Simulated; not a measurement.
# Ca3Y: a listed cell, distorted in several ways, part 2 of 2

How do energy, forces, pressure and gap of Ca3Y change under random distortions, further strains and shifts, swapped elements? Each case is one self-consistent run.

DFT PBE, scalar-relativistic, plane waves, PAW.

## 6. Random moves and strain, cell strained

Against the listed cell: strain xx, yy, zz, yz, xz, xy = +2.6, +5.3, +6.9, -0.9, +0.1, -3.0 %; atoms moved by 0.06 Å root mean square, at most 0.09 Å.

input.yaml

```yaml
crystal:
  lattice:
    - [5.5561922574, -0.16238421, 0.0067660088]
    - [-0.16238421, 5.7010931008, -0.0509345139]
    - [0.0067660088, -0.0509345139, 5.7837466637]
  atoms:
    - { symbol: Ca, position: [-0.0070480991, 0.5146079474, 0.499194503] }
    - { symbol: Ca, position: [0.5002143066, -0.0038926199, 0.5061982627] }
    - { symbol: Ca, position: [0.5094110135, 0.4945019285, -0.0045632516] }
    - { symbol: "Y", position: [-0.0025753736, -0.005217256, -0.0008295142] }
basis:
  ecutwfc: 420
kpoints:
  mp_grid: { grid: [8, 6, 6] }
hamiltonian:
  xc: pbe
scf:
  occupations: { method: gaussian, width: 0.1 }
output:
  forces: true
  stress: true
  eigenvalues: true
  populations: true
```

On the command line:

```
dft run input.yaml --threads 1 --pin off --max-ram 1331MiB --backend cpu --events-out ev --progress --plain --runs-dir out
```

The log of the run, cut to the lines that bear on the results:

```text
Warning: RAYON_NUM_THREADS=1 ignored (pool sized by the plan → 1); use --threads N
[...]
Pseudopotentials: kind: paw
Pseudopotential: Ca, paw, valence charge 10, recommended cutoff 420 eV (normal), Ca.paw
Pseudopotential: Y, paw, valence charge 11, recommended cutoff 420 eV (normal), Y.paw
Functional definition: PBE
[...]
Crystal: 4 atoms, lattice volume = 183.041 Å³
Basis set: ecut = 420 eV, 3587 PW (Γ), exchange–correlation on 80×80×80 points (8 copies of the dense FFT grid, shifted against one another)
Bands: 25, of which v1, the nominal top of the filled ones, is band 21 counted from 1 (20 counted from 0)
Symmetry: 1 space group operations
Space group: P1 (ITA 1), of the structure as read, at distance tolerance 5.7e-5 Å
k-points: 148 of 288 (time reversal used)
[...]
SCF converged after 7 iterations
Free energy (F): -9298.476229 eV
[...]
E sigma→0 (E₀):  -9298.460174 eV
Entropy (-TS):   -0.032109 eV (-8.027 meV/atom)
Fermi energy:    4.834605 eV
[...]
--- Forces (eV/Å), atoms counted from 1 ---
  atom   1  Ca     0.08657207    -0.17577954    -0.01383584
  atom   2  Ca     0.00124057     0.06579860    -0.08010958
  atom   3  Ca    -0.13715595     0.02837519     0.06507560
  atom   4  Y      0.04934237     0.08160428     0.02886857
[...]
--- Stress (GPa, compression-positive) ---
       -2.369933       0.795109      -0.079267
        0.795109      -2.452719       0.200326
       -0.079267       0.200326      -2.706383
  P = ⅓ Tr σ = -2.5097 GPa (-25.097 kbar)
--- Band table (eV; the first three rows and the last of 148) ---
[... band rows left out ...]
[...]
--- Löwdin populations: 4 sites ---
  site symbol       q [e]
     0     Ca      9.2528
     1     Ca      9.2523
     2     Ca      9.2488
     3      Y     11.5849
  spilling = 0.040515 (of n_electrons = 41.000000)
```

Run time: 28 s. Hardware: 1 thread of an x86-64 CPU, shared host; peak memory 0.75 GiB.

Per atom:

```
atom  Löwdin electrons
 Ca1              9.25
 Ca2              9.25
 Ca3              9.25
  Y4             11.58
```

The Löwdin counts miss 1.66 of the 41 electrons, which the atomic orbitals do not span, so they are no charges.

## 7. A change within a subgroup

Against the listed cell: strain xx, yy, zz, yz, xz, xy = -1.0, -1.0, -1.0, -2.0, -2.0, -2.0 %.

input.yaml

```yaml
crystal:
  lattice:
    - [5.3574339844, -0.10825614, -0.10825614]
    - [-0.10825614, 5.3574339844, -0.10825614]
    - [-0.10825614, -0.10825614, 5.3574339844]
  atoms:
    - { symbol: Ca, position: [0.0, 0.5, 0.5] }
    - { symbol: Ca, position: [0.5, 0.0, 0.5] }
    - { symbol: Ca, position: [0.5, 0.5, 0.0] }
    - { symbol: "Y", position: [0.0, 0.0, 0.0] }
basis:
  ecutwfc: 420
kpoints:
  mp_grid: { grid: [9, 9, 9] }
hamiltonian:
  xc: pbe
scf:
  occupations: { method: gaussian, width: 0.1 }
output:
  forces: true
  stress: true
  eigenvalues: true
```

On the command line:

```
dft run input.yaml --threads 1 --pin off --max-ram 1331MiB --backend cpu --events-out ev --progress --plain --runs-dir out
```

The log of the run, cut to the lines that bear on the results:

```text
Warning: RAYON_NUM_THREADS=1 ignored (pool sized by the plan → 1); use --threads N
[...]
Pseudopotentials: kind: paw
Pseudopotential: Ca, paw, valence charge 10, recommended cutoff 420 eV (normal), Ca.paw
Pseudopotential: Y, paw, valence charge 11, recommended cutoff 420 eV (normal), Y.paw
Functional definition: PBE
[...]
Crystal: 4 atoms, lattice volume = 153.579 Å³
Basis set: ecut = 420 eV, 2985 PW (Γ), exchange–correlation on 72×72×72 points (8 copies of the dense FFT grid, shifted against one another)
Bands: 25, of which v1, the nominal top of the filled ones, is band 21 counted from 1 (20 counted from 0)
Symmetry: 12 space group operations
Space group: R-3m (ITA 166), of the structure as read, at distance tolerance 5.4e-5 Å
k-points: 85 of 729
[...]
SCF iter   1: F=—  HF=-9298.706003 eV  |F-HF|=—  |Δ(HF+E_count)|=         —  Δρ=2.03e-3  dr2=1.15e-2  ethr=1.77e-3  ⟨swp⟩=6.6  Hψ=10364  notcnv=0
[...]
SCF iter   6: F=-9298.705905 eV  HF=-9298.705905 eV  |F-HF|=2.55e-8  |Δ(HF+E_count)|=   2.03e-7  Δρ=6.94e-6  dr2=8.07e-8  ethr=2.44e-10  ⟨swp⟩=4.0  Hψ=9887  notcnv=0
[...]
SCF converged after 6 iterations
Free energy (F): -9298.705905 eV
[...]
E sigma→0 (E₀):  -9298.688024 eV
Entropy (-TS):   -0.035763 eV (-8.941 meV/atom)
Fermi energy:    6.171420 eV
[...]
--- Forces (eV/Å), atoms counted from 1 ---
  atom   1  Ca    -0.00000000     0.00000000    -0.00000000
  atom   2  Ca     0.00000000     0.00000000     0.00000000
  atom   3  Ca     0.00000000     0.00000000     0.00000000
  atom   4  Y      0.00000000    -0.00000000    -0.00000000
[...]
--- Stress (GPa, compression-positive) ---
        0.608870       0.587011       0.587011
        0.587011       0.608870       0.587011
        0.587011       0.587011       0.608870
  P = ⅓ Tr σ = 0.6089 GPa (6.089 kbar)
--- Band table (eV; the first three rows and the last of 85) ---
[... band rows left out ...]
[...]
```

Wall time 7 s (1 thread of an x86-64 CPU, shared host); peak memory 0.55 GiB.

## 8. A distortion of lower symmetry

The change: strain xx, yy, zz, yz, xz, xy = +0.5, +0.5, +0.5, -4.0, +4.0, -4.0 %; atoms moved by 0.15 Å root mean square, at most 0.17 Å.

input.yaml

```yaml
crystal:
  lattice:
    - [5.4397627789, -0.21651228, 0.21651228]
    - [-0.21651228, 5.4397627789, -0.21651228]
    - [0.21651228, -0.21651228, 5.4397627789]
  atoms:
    - { symbol: Ca, position: [-0.0080507723, 0.4770643022, 0.479863006] }
    - { symbol: Ca, position: [0.479863006, 0.0080507723, 0.5229356978] }
    - { symbol: Ca, position: [0.5229356978, 0.520136994, -0.0080507723] }
    - { symbol: "Y", position: [0.0052520685, -0.0052520685, 0.0052520685] }
basis:
  ecutwfc: 420
kpoints:
  mp_grid: { grid: [9, 9, 9] }
hamiltonian:
  xc: pbe
scf:
  occupations: { method: gaussian, width: 0.1 }
output:
  forces: true
  stress: true
  eigenvalues: true
  populations: true
```

On the command line:

```
dft run input.yaml --threads 1 --pin off --max-ram 1331MiB --backend cpu --events-out ev --progress --plain --runs-dir out
```

The log of the run, cut to the lines that bear on the results:

```text
Warning: RAYON_NUM_THREADS=1 ignored (pool sized by the plan → 1); use --threads N
[...]
Pseudopotentials: kind: paw
Pseudopotential: Ca, paw, valence charge 10, recommended cutoff 420 eV (normal), Ca.paw
Pseudopotential: Y, paw, valence charge 11, recommended cutoff 420 eV (normal), Y.paw
Functional definition: PBE
[...]
Crystal: 4 atoms, lattice volume = 160.223 Å³
Basis set: ecut = 420 eV, 3113 PW (Γ), exchange–correlation on 80×80×80 points (8 copies of the dense FFT grid, shifted against one another)
Bands: 25, of which v1, the nominal top of the filled ones, is band 21 counted from 1 (20 counted from 0)
Symmetry: 3 space group operations
Space group: R3 (ITA 146), of the structure as read, at distance tolerance 5.4e-5 Å
k-points: 125 of 729 (time reversal used)
[...]
SCF converged after 7 iterations
Free energy (F): -9298.460643 eV
[...]
E sigma→0 (E₀):  -9298.442863 eV
Entropy (-TS):   -0.035560 eV (-8.890 meV/atom)
Fermi energy:    5.832173 eV
[...]
--- Forces (eV/Å), atoms counted from 1 ---
  atom   1  Ca     0.18244910     0.36981641     0.23645204
  atom   2  Ca     0.23645204    -0.18244910    -0.36981641
  atom   3  Ca    -0.36981641    -0.23645204     0.18244910
  atom   4  Y     -0.04908227     0.04908227    -0.04908227
[...]
--- Stress (GPa, compression-positive) ---
       -0.127164       1.472009      -1.472009
        1.472009      -0.127164       1.472009
       -1.472009       1.472009      -0.127164
  P = ⅓ Tr σ = -0.1272 GPa (-1.272 kbar)
--- Band table (eV; the first three rows and the last of 125) ---
[... band rows left out ...]
[...]
--- Löwdin populations: 4 sites ---
  site symbol       q [e]
     0     Ca      9.2084
     1     Ca      9.2084
     2     Ca      9.2084
     3      Y     11.8097
  spilling = 0.038171 (of n_electrons = 41.000000)
```

Run time: 22 s. Hardware: 1 thread of an x86-64 CPU, shared host; peak memory 0.65 GiB.

Site by site:

```
atom  Löwdin electrons
 Ca1              9.21
 Ca2              9.21
 Ca3              9.21
  Y4             11.81
```

The Löwdin counts miss 1.56 of the 41 electrons, which the atomic orbitals do not span, so they are no charges.

## 9. Summary of results

This closing draws on all 2 parts.

| step | case | energy (meV/atom) | pressure (GPa) | largest force (eV/Å) | gap on the mesh (eV) |
| --- | --- | --- | --- | --- | --- |
| 2 | a change within a subgroup | +0.0 | -1.9 | 0.67 | 0.00 |
| 3 | a distortion of lower symmetry | +66.9* | 0.5 | 1.27 | 0.00 |
| 5 | substitution of an element, cell strained: Ca → Be | n/a | -9.6 | 0.00 | 0.00 |
| 6 | random moves and strain, cell strained | -14.5* | -2.5 | 0.20 | 0.00 |
| 7 | a change within a subgroup | -71.5* | 0.6 | 0.00 | 0.00 |
| 8 | a distortion of lower symmetry | -10.2* | -0.1 | 0.48 | 0.00 |

Energies are counted from step 2, with the smearing taken to zero; a star marks another k mesh, which can shift energies by itself, so starred rows don't rank against the others. Other atoms or functionals have another zero of energy (n/a). A gap of 0.00 means none on the mesh at this level.

**Reading.** Among the distorted cells of the listed formula and level the largest force, 1.27 eV/Å, acts on Ca1 in step 3. The pressure is 0.6 GPa in the smallest cell and -2.5 GPa in the largest; between them shape and moved atoms count too. The distorted cells of the listed formula and level show no gap on the mesh.
